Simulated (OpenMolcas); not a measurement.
# GeH2Cl2 (dichlorogermane), step by step, part 3 of 3

OpenMolcas 26.06. Earlier steps stand in the parts before.

### 6 The energy along one coordinate at MC-PDFT[tPBE](2,2)/ANO-RCC-VDZP (DKH2, RICD fitting) (run 5)

File step5.inp:

```
>>> EXPORT MOLCAS_PRINT=2
>>> COPY $CurrDir/step2.RasOrb $Project.RasOrb
>>> ForEach K in (1, 2, 3, 4, 5, 6, 7, 8, 9)

&GATEWAY
 COORD = $CurrDir/point$K.xyz
 BASIS = ANO-RCC-VDZP
 GROUP = NoSym
 RICD

&SEWARD

&RASSCF
 FILEORB = $Project.RasOrb
 SPIN = 1
 NACTEL = 2 0 0
 INACTIVE = 33
 RAS2 = 2
 ORBLISTING = Nothing

&MCPDFT
 KSDFT = T:PBE
>>> EndDo
```

Launch:

```console
export MOLCAS_MEM=1860
pymolcas step5.inp > step5.log
```

What it wrote:

```text
--- Start Module: gateway ---

                                              &GATEWAY

                       available to each process: 1.9 GB of memory, 1 thread

++    Symmetry information:
      ---------------------

                    Character Table for C1

                             E
                    a        1  x, y, xy, Rz, z, xz, Ry, yz, Rx, I
--

++    Basis set information:
      ----------------------

      Basis set label: CL.ANO-RCC...4S3P1D.

      Electronic valence basis set:
      ------------------
      Associated Effective Charge  17.000000 au
      Associated Actual Charge     17.000000 au
      Nuclear Model: Point charge

      Shell  nPrim  nBasis  Cartesian Spherical Contaminant
         s      17       4        X
         p      12       3        X
         d       5       1                 X

      Basis set label: GE.ANO-RCC...5S4P2D.

      Electronic valence basis set:
      ------------------
      Associated Effective Charge  32.000000 au
      Associated Actual Charge     32.000000 au
      Nuclear Model: Point charge

      Shell  nPrim  nBasis  Cartesian Spherical Contaminant
         s      20       5        X
         p      17       4        X
         d      11       2                 X

      Basis set label: CL.ANO-RCC...4S3P1D.

      Electronic valence basis set:
      ------------------
      Associated Effective Charge  17.000000 au
      Associated Actual Charge     17.000000 au
      Nuclear Model: Point charge

      Shell  nPrim  nBasis  Cartesian Spherical Contaminant
         s      17       4        X
         p      12       3        X
         d       5       1                 X

      Basis set label: H.ANO-RCC...2S1P.

      Electronic valence basis set:
      ------------------
      Associated Effective Charge   1.000000 au
      Associated Actual Charge      1.000000 au
      Nuclear Model: Point charge

      Shell  nPrim  nBasis  Cartesian Spherical Contaminant
         s       8       2        X
         p       4       1        X
--

++    Molecular structure info:
      -------------------------

                    ************************************************
                    **** Cartesian Coordinates / bohr, angstrom ****
                    ************************************************

     Center  Label                x              y              z                     x              y              z
        1      CL1             -3.008331      -0.253117       1.632814             -1.591940      -0.133944       0.864048
        2      GE2              0.051778       0.151745      -0.295553              0.027400       0.080300      -0.156400
        3      CL3              2.984633      -1.946796       1.532568              1.579400      -1.030200       0.811000
        4      H4              -0.375867      -0.992106      -2.912824             -0.198900      -0.525000      -1.541400
        5      H5               0.781591       2.945894      -0.249255              0.413600       1.558900      -0.131900

                    ***************************************
                    *    InterNuclear Distances / bohr    *
                    ***************************************

               1 CL1           2 GE2           3 CL3           4 H4            5 H5
    1 CL1      0.000000
    2 GE2      3.639613        0.000000
    3 CL3      6.228500        4.043209        0.000000
    4 H4       5.304601        2.888145        5.653839        0.000000
    5 H5       5.304655        2.888259        5.653911        4.893072        0.000000

                    *******************************************
                    *    InterNuclear Distances / angstrom    *
                    *******************************************

               1 CL1           2 GE2           3 CL3           4 H4            5 H5
    1 CL1      0.000000
    2 GE2      1.926000        0.000000
    3 CL3      3.295980        2.139574        0.000000
    4 H4       2.807074        1.528341        2.991883        0.000000
    5 H5       2.807102        1.528401        2.991921        2.589302        0.000000

                    **************************************
                    *    Valence Bond Angles / degree    *
                    **************************************
                          Atom centers                 Phi
                      4 H4       2 GE2      5 H5       115.79
--

            Nuclear Potential Energy            365.19921597 au

--- Stop Module: gateway /rc=_RC_ALL_IS_WELL_ ---
--- Module gateway spent 2 seconds ---

--- Start Module: seward ---

                                              &SEWARD

                       available to each process: 1.9 GB of memory, 1 thread

[... 133 lines left out ...]
      Convergence after 18 iterations
[... 12 lines left out ...]
      conf/sym  11     Coeff  Weight
[... 14 lines left out ...]
      RASSCF energy for state  1                  -3020.10144254
[... 42 lines left out ...]
      Dipole Moment (debye):
[... 127 lines left out ...]
      Wave function energy weight                0.00
[... 249 lines left out ...]
      Nuclear repulsion energy =  347.56752163
[... 90 lines left out ...]
      printout of CI-coefficients larger than  0.05 for root  1
[... 9 lines left out ...]
      *                                                    Final results                                                     *
[... 19 lines left out ...]
::    RASSCF root number  1 Total energy:  -3020.12608716
[... 101 lines left out ...]
      Spin density orbitals for root   1 are written to the SPDORB.1 file
[... 117 lines left out ...]
      Total MCPDFT energy for state   1                                 -3022.59120677
[... 267 lines left out ...]
      Convergence after 17 iterations
[... 12 lines left out ...]
      conf/sym  11     Coeff  Weight
[... 14 lines left out ...]
      RASSCF energy for state  1                  -3020.11931723
[... 42 lines left out ...]
      Dipole Moment (debye):
[... 127 lines left out ...]
      Wave function energy weight                0.00
[... 249 lines left out ...]
      Nuclear repulsion energy =  314.85823783
[... 90 lines left out ...]
      printout of CI-coefficients larger than  0.05 for root  1
[... 9 lines left out ...]
      *                                                    Final results                                                     *
[... 19 lines left out ...]
::    RASSCF root number  1 Total energy:  -3020.09118381
[... 101 lines left out ...]
      Spin density orbitals for root   1 are written to the SPDORB.1 file
[... 117 lines left out ...]
      Total MCPDFT energy for state   1                                 -3022.55584774
[... 267 lines left out ...]
      Convergence after 13 iterations
[... 12 lines left out ...]
      conf/sym  11     Coeff  Weight
[... 14 lines left out ...]
      RASSCF energy for state  1                  -3020.05204079
[... 42 lines left out ...]
      Dipole Moment (debye):
[... 127 lines left out ...]
      Wave function energy weight                0.00
[... 249 lines left out ...]
      Nuclear repulsion energy =  278.31890809
[... 90 lines left out ...]
      printout of CI-coefficients larger than  0.05 for root  1
[... 9 lines left out ...]
      *                                                    Final results                                                     *
[... 19 lines left out ...]
::    RASSCF root number  1 Total energy:  -3020.02121532
[... 101 lines left out ...]
      Spin density orbitals for root   1 are written to the SPDORB.1 file
[... 117 lines left out ...]
      Total MCPDFT energy for state   1                                 -3022.47274028
[... 267 lines left out ...]
      Convergence after 21 iterations
[... 12 lines left out ...]
      conf/sym  11     Coeff  Weight
[... 14 lines left out ...]
      RASSCF energy for state  1                  -3020.00954298
[... 42 lines left out ...]
      Dipole Moment (debye):
[... 127 lines left out ...]
      Wave function energy weight                0.00
[... 249 lines left out ...]
      Nuclear repulsion energy =  246.95826955
[... 90 lines left out ...]
      printout of CI-coefficients larger than  0.05 for root  1
[... 9 lines left out ...]
      *                                                    Final results                                                     *
[... 19 lines left out ...]
::    RASSCF root number  1 Total energy:  -3020.00751476
[... 100 lines left out ...]
      Spin density orbitals for root   1 are written to the SPDORB.1 file
[... 117 lines left out ...]
      Total MCPDFT energy for state   1                                 -3022.44290773
[... 267 lines left out ...]
      Convergence after 19 iterations
[... 12 lines left out ...]
      conf/sym  11     Coeff  Weight
[... 14 lines left out ...]
      RASSCF energy for state  1                  -3020.00741578
[... 42 lines left out ...]
      Dipole Moment (debye):
[... 42 lines left out ...]
      NBO located      1.000 non-bonded electrons on atom CL1
      NBO located      1.004 non-bonded electrons on atom GE2
      NBO located      1.002 non-bonded electrons on atom GE2
      NBO located      0.998 non-bonded electrons on atom GE2
      NBO located      0.998 non-bonded electrons on atom GE2
      NBO located      0.998 non-bonded electrons on atom GE2
      NBO located      0.999 non-bonded electrons on atom GE2
      NBO located      0.999 non-bonded electrons on atom GE2
      NBO located      1.000 non-bonded electrons on atom GE2
      NBO located      1.000 non-bonded electrons on atom GE2
      NBO located      1.000 non-bonded electrons on atom GE2
      NBO located      1.000 non-bonded electrons on atom GE2
      NBO located      1.000 non-bonded electrons on atom GE2
      NBO located      1.000 non-bonded electrons on atom GE2
      NBO located      1.000 non-bonded electrons on atom GE2
      NBO located      1.010 non-bonded electrons on atom CL3
      NBO located      1.000 non-bonded electrons on atom CL3
      NBO located      1.000 non-bonded electrons on atom CL3
      NBO located      1.000 non-bonded electrons on atom CL3
      NBO located      1.000 non-bonded electrons on atom CL3
      NBO located      1.000 non-bonded electrons on atom CL3
      The remaining    8.659 electrons are to be considered as diffuse
--

--

      Average orbitals are written to the RASORB file
      Natural orbitals for root   1 are written to the RASORB.1 file
      Spin density orbitals for root   1 are written to the SPDORB.1 file

--- Stop Module: rasscf /rc=_RC_ALL_IS_WELL_ ---
--- Module rasscf spent 3 seconds ---

--- Start Module: mcpdft ---

                                              &MCPDFT

                       available to each process: 1.9 GB of memory, 1 thread

 ###############################################################################
 ###    WARNING: Deprecation warning: KSDF should be replaced                ###
 ###    with FUNC keyword                                                    ###
 ###############################################################################

++    Wave function specifications:
      -----------------------------

      Number of closed shell electrons          66
      Number of electrons in active shells       2
      Max number of holes in RAS1 space          0
      Max nr of electrons in RAS3 space          0
      Number of inactive orbitals               33
      Number of active orbitals                  2
      Number of secondary orbitals              38
      Spin quantum number                      0.0
      State symmetry                             1
      Number of CSFs                             3
      Number of RASSCF root(s) available         1
--

++    Orbital specifications:
      -----------------------

      Symmetry species                           1
                                                 a
      Frozen orbitals                            0
      Inactive orbitals                         33
      Active orbitals                            2
      RAS1 orbitals                              0
      RAS2 orbitals                              2
      RAS3 orbitals                              0
      Secondary orbitals                        38
      Deleted orbitals                           0
      Number of basis functions                 73
--

++    MCPDFT specifications:
      ----------------------

      Cholesky decomposition                     On
      Type of calculation                        MC-PDFT
      On-Top Functional                          T:PBE
      Exchange scaling factor                    1.00
      Correlation scaling factor                 1.00
      Wave function energy weight                0.00
--

      Numerical integration parameters
      --------------------------------
      Radial quadrature type:                         MHL
      Size of radial grid:                            75
      Lebedev angular grid:                           29
      Angular grid pruned with the crowding factor:  3.00E+00
                                 and fading factor:  6.00E+00
      Screening threshold for integral computation:   1.00E-11
      Radial quadrature accuracy:                     1.00E-25
      Maximum batch size:                             128
      AO values are stored on disk

++    DFT functional specifications:
      ------------------------------
      Using Libxc version: 6.2.2
      Please cite the following reference:
      S. Lehtola, C. Steigemann, M. J.T. Oliveira, and M. A.L. Marques.,  SoftwareX 7, 1–5 (2018) doi:10.1016/j.softx.2017.11.002

      * Perdew, Burke & Ernzerhof
        - J. P. Perdew, K. Burke, and M. Ernzerhof.,  Phys. Rev. Lett. 77, 3865 (1996) doi:10.1103/PhysRevLett.77.3865
        - J. P. Perdew, K. Burke, and M. Ernzerhof.,  Phys. Rev. Lett. 78, 1396 (1997) doi:10.1103/PhysRevLett.78.1396
      * Perdew, Burke & Ernzerhof
        - J. P. Perdew, K. Burke, and M. Ernzerhof.,  Phys. Rev. Lett. 77, 3865 (1996) doi:10.1103/PhysRevLett.77.3865
        - J. P. Perdew, K. Burke, and M. Ernzerhof.,  Phys. Rev. Lett. 78, 1396 (1997) doi:10.1103/PhysRevLett.78.1396
--
   File JOBOLD not found -- use JOBIPH.
      The MO-coefficients are taken from the file:
      JOBIPH
 Reference MC-SCF energies taken from JOBIPH

++    MC-PDFT RESULTS, STATE 0001
      ---------------------------

      MCSCF reference energy                                            -3020.00741578

      Integrated total density:                                                 68.000
      Integrated alpha density before functional transformation:                34.000
      Integrated  beta density before functional transformation:                34.000
      Integrated alpha density  after functional transformation:                35.000
      Integrated  beta density  after functional transformation:                33.001
      Integrated alpha tau     before functional transformation:                 0.000
      Integrated  beta tau     before functional transformation:                 0.000
      Integrated alpha tau      after functional transformation:                 0.000
      Integrated  beta tau      after functional transformation:                 0.000
      NOTE:
      Densities after transformation are intermediate quantities
      and should not be interpreted as real spin densities

      Exchange energy scaling factor                                          1.000000
      Correlation energy scaling factor                                       1.000000

      Integrated alpha exchange energy                                      -67.602833
      Integrated beta  exchange energy                                      -66.667048
      Integrated  correlation   energy                                       -2.892129

      Nuclear Repulsion energy                                            231.06490436
      CASSCF contribution energy                                        -2885.28069671
      On-top energy                                                      -137.16200935

      Total MCPDFT energy for state   1                                 -3022.44270607
--

::    MCPDFT root number  1 Total energy:  -3022.44270607

--- Stop Module: mcpdft /rc=_RC_ALL_IS_WELL_ ---

>>> END FOREACH

.##################.
.# Happy landing! #.
.##################.

    Timing: Wall=83.57 User=74.81 System=8.53
```

It took 84 s on 1 thread of Arm Neoverse V1, shared host; peak memory 0.25 GiB.

The scan, from its lowest point:

| Ge2–Cl1 (Å) | energy (kJ/mol) |
| --- | --- |
| 1.926 | 61.0 |
| 2.140 | 0.0 |
| 2.354 | 18.7 |
| 2.674 | 92.8 |
| 3.102 | 199.4 |
| 3.637 | 311.0 |
| 4.279 | 375.3 |
| 5.135 | 389.4 |
| 6.419 | 389.9 |

### 7 Summary of results

This closing draws on all 3 parts.

| quantity | value |
| --- | --- |
| run 1, HF/ANO-RCC-MB: total energy | -3019.97162 Eh |
| run 1, HF/ANO-RCC-MB: dipole moment | 2.91 D |
| run 1, HF/ANO-RCC-MB: HOMO energy | -12.82 eV |
| run 1, HF/ANO-RCC-MB: LUMO energy | 2.22 eV |
| run 1, HF/ANO-RCC-MB: HOMO–LUMO gap | 15.04 eV |
| run 2, CASSCF(2,2)/ANO-RCC-VDZP: total energy | -3020.12608 Eh |
| run 2, CASSCF(2,2)/ANO-RCC-VDZP: dipole moment (CASSCF density) | 2.54 D |
| run 3, CASPT2(2,2)/ANO-RCC-VDZP: lowest energy of the scan | -3020.67021 Eh |
| run 4, SC-NEVPT2(2,2)/ANO-RCC-VDZP: lowest energy of the scan | -3020.66987 Eh |
| run 5, MC-PDFT[tPBE](2,2)/ANO-RCC-VDZP: lowest energy of the scan | -3022.59121 Eh |

In words: Mulliken charges (run 1, HF/ANO-RCC-MB) run from -0.32 on Cl1 to +0.64 on Ge2.
